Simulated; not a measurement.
A first try at a small convex hull of the Sc-Al system, using the program's Python interface.

Input file `scal_scal_pm_3m.cif`:
```cif
data_ScAl
_cell_length_a 3.370349
_cell_length_b 3.370349
_cell_length_c 3.370349
_cell_angle_alpha 90.00000
_cell_angle_beta 90.00000
_cell_angle_gamma 90.00000
_symmetry_space_group_name_H-M 'P 1'
_symmetry_Int_Tables_number 1
loop_
_symmetry_equiv_pos_as_xyz
'x, y, z'
loop_
_atom_site_label
_atom_site_type_symbol
_atom_site_fract_x
_atom_site_fract_y
_atom_site_fract_z
Sc1 Sc    0.500000    0.500000    0.500000
Al2 Al    0.000000    0.000000    0.000000
```

`scal_scal2_fd_3m.xyz`
```text
6
Lattice="0.0 3.77765268 3.77765268 3.77765268 0.0 3.77765268 3.77765268 3.77765268 0.0" Properties=species:S:1:pos:R:3 pbc="T T T"
Sc    3.77765268    3.77765268    3.77765268
Sc    5.66647903    5.66647903    5.66647903
Al    0.94441317    0.94441317    0.94441317
Al    0.94441317    2.83323951    2.83323951
Al    2.83323951    0.94441317    2.83323951
Al    2.83323951    2.83323951    0.94441317
```

`scal_sc3al_pm_3m.vasp`
```text
Sc3Al
1.0
   4.43198782    0.00000000    0.00000000
   0.00000000    4.43198782    0.00000000
   0.00000000    0.00000000    4.43198782
Sc Al
3 1
Direct
   0.50000000    0.00000000    0.50000000
   0.00000000    0.50000000    0.50000000
   0.50000000    0.50000000    0.00000000
   0.00000000    0.00000000    0.00000000
```

Contents of `scal_sc.vasp`:
```text
Sc
1.0
   3.30900000    0.00000000    0.00000000
  -1.65450000    2.86567806    0.00000000
   0.00000000    0.00000000    5.27330000
Sc
2
Direct
   0.33333333    0.66666667    0.25000000
   0.66666667    0.33333333    0.75000000
```

Contents of `scal_al.vasp`:
```text
Al
1.0
   0.00000000    2.02480500    2.02480500
   2.02480500    0.00000000    2.02480500
   2.02480500    2.02480500    0.00000000
Al
1
Direct
   0.00000000    0.00000000    0.00000000
```

Script `scal.py`:
```python
"""Convex hull of a few Sc-Al phases, after relaxing atoms and volume at fixed cell shape."""

from collections import Counter
import warnings

import dft
from ase.io import read
import matplotlib.pyplot as plt
from pymatgen.analysis.phase_diagram import PDEntry, PhaseDiagram
from pymatgen.core import Composition


def ground_state(name, crystal):
    calc = crystal.calculation()
    calc = calc.functional("lda")
    calc = calc.basis(420)
    calc = calc.kpoints(spacing=0.33)
    calc = calc.occupations("fermi_dirac", width=0.05)
    calc = calc.scf(max_iterations=3)
    calc = calc.relax(force_tolerance=0.03, max_steps=30, fix_cell=["shape"])
    return calc.run()


def counts(outcome):
    return Counter(site.symbol for site in outcome.lattice.sites)


def main() -> None:
    warnings.simplefilter("ignore", dft.DeckWarning)

    phases = {}
    atoms = read("scal_scal_pm_3m.cif")
    scal_pm_3m = dft.Crystal.from_ase(atoms)
    phases["ScAl Pm-3m"] = scal_pm_3m
    scal2_fd_3m = dft.Crystal.from_extxyz("scal_scal2_fd_3m.xyz")
    phases["ScAl2 Fd-3m"] = scal2_fd_3m
    atoms = read("scal_sc3al_pm_3m.vasp", format="vasp")
    sc3al_pm_3m = dft.Crystal.from_ase(atoms)
    phases["Sc3Al Pm-3m"] = sc3al_pm_3m
    atoms = read("scal_sc.vasp", format="vasp")
    sc = dft.Crystal.from_ase(atoms)
    phases["Sc"] = sc
    atoms = read("scal_al.vasp", format="vasp")
    al = dft.Crystal.from_ase(atoms)
    phases["Al"] = al

    done = {}
    for name, crystal in phases.items():
        done[name] = ground_state(name, crystal)
        print(f"{name}: {done[name].report['energy_sigma0_ev']:.4f} eV, {len(done[name].lattice.sites)} atoms")

    entries = [PDEntry(Composition(dict(counts(o))), o.report["energy_sigma0_ev"], name=name) for name, o in done.items()]
    diagram = PhaseDiagram(entries)
    rows = [(e.name, e.composition.get_atomic_fraction("Al"), diagram.get_form_energy_per_atom(e), diagram.get_e_above_hull(e)) for e in entries]
    rows.sort(key=lambda row: row[1])
    print("| phase | x(Al) | E_form (eV/atom) | above hull (eV/atom) |")
    print("| --- | --- | --- | --- |")
    for row in rows:
        print(f"| {row[0]} | {row[1]:.3f} | {row[2]:.4f} | {row[3]:.4f} |")
    print("on the hull of these phases:", ", ".join(row[0] for row in rows if row[3] < 1e-6))
    stable = [row for row in rows if row[3] < 1e-6]
    plt.figure(figsize=(4.5, 3.2))
    plt.plot([row[1] for row in stable], [row[2] for row in stable], "k-o")
    plt.plot([row[1] for row in rows], [row[2] for row in rows], "r.")
    plt.xlabel("fraction of Al")
    plt.ylabel("formation energy (eV/atom)")
    plt.tight_layout()
    plt.savefig("hull.png", dpi=100)


if __name__ == "__main__":
    main()
```

Output of `python scal.py`:
```text
Traceback (most recent call last):
  File "scal.py", line 72, in <module>
    main()
    ~~~~^^
  File "scal.py", line 49, in main
    done[name] = ground_state(name, crystal)
                 ~~~~~~~~~~~~^^^^^^^^^^^^^^^
  File "scal.py", line 21, in ground_state
    return calc.run()
           ~~~~~~~~^^
  ...
dft.NonConvergedError: did not converge after 3 iterations: dr2 = 2.53e-4 (threshold 1.00e-7), under the density mixer `msr1`, which `scf.mixing.algorithm: auto` chose by the deck's other keys (type `scf.mixing.algorithm: msr1` to keep it); raise `scf.max_iter`, which need not help a stalled SCF, or adjust the mixing (`scf.mixing`) or, under a smearing, its width (`scf.occupations.width`, in either direction: another width is another result); this SCF holds its density and magnetisation to the symmetry operations that it keeps, and cannot end on a state that breaks one of them: if the state sought breaks one, re-run with `crystal.symmetry.detect: false`, without `crystal.symmetry.time_reversal: true`, on a non-collinear deck whose state breaks time reversal, with `crystal.symmetry.time_reversal: false` beside it (there exact exchange or a DFT+U term alone can polarise the run; a magnetic state wants starting moments), where the deck allows it (that run may end on another state, and need not converge either) — the other mixer that `auto` picks from is left to try (`scf.mixing.algorithm: broyden`); it can need more iterations, either can converge an SCF that the other leaves [...]
```
(Library frames cut from the traceback.)

What is wrong, and how is it mended?

The fault: the SCF is allowed too few iterations. The correction:

```diff
--- before
+++ after
@@ -18,3 +18,2 @@
     calc = calc.occupations("fermi_dirac", width=0.05)
-    calc = calc.scf(max_iterations=3)
     calc = calc.relax(force_tolerance=0.03, max_steps=30, fix_cell=["shape"])
```

With that change:

```console
$ python scal.py
ScAl Pm-3m: -2602.8673 eV, 2 atoms
ScAl2 Fd-3m: -6232.5454 eV, 6 atoms
Sc3Al Pm-3m: -6780.9908 eV, 4 atoms
Sc: -4178.0345 eV, 2 atoms
Al: -512.8465 eV, 1 atoms
| phase | x(Al) | E_form (eV/atom) | above hull (eV/atom) |
| --- | --- | --- | --- |
| Sc | 0.000 | 0.0000 | 0.0000 |
| Sc3Al Pm-3m | 0.250 | -0.2731 | 0.0000 |
| ScAl Pm-3m | 0.500 | -0.5018 | 0.0000 |
| ScAl2 Fd-3m | 0.667 | -0.5208 | 0.0000 |
| Al | 1.000 | 0.0000 | 0.0000 |
on the hull of these phases: Sc, Sc3Al Pm-3m, ScAl Pm-3m, ScAl2 Fd-3m, Al
```

Total energies depend on the potentials; only differences at equal settings carry meaning. No spin polarisation was allowed. For the metals among these phases the mesh is modest: differences between phases can be off by up to 40 meV an atom. Atoms and volume are relaxed with the cell's shape held, which in cells of lower than cubic symmetry can hide stresses and shift volumes. The cells come from databases of deposited and of computed structures, and not all need be stable phases. Differences under about 40 meV an atom lie within the error of mesh and functional, so such verdicts may flip; only the cells listed enter the hull. Wall time of the script: 12 s on 1 thread of Intel(R) Xeon(R) 6975P-C (Granite Rapids) (shared host), peak memory 0.55 GiB.
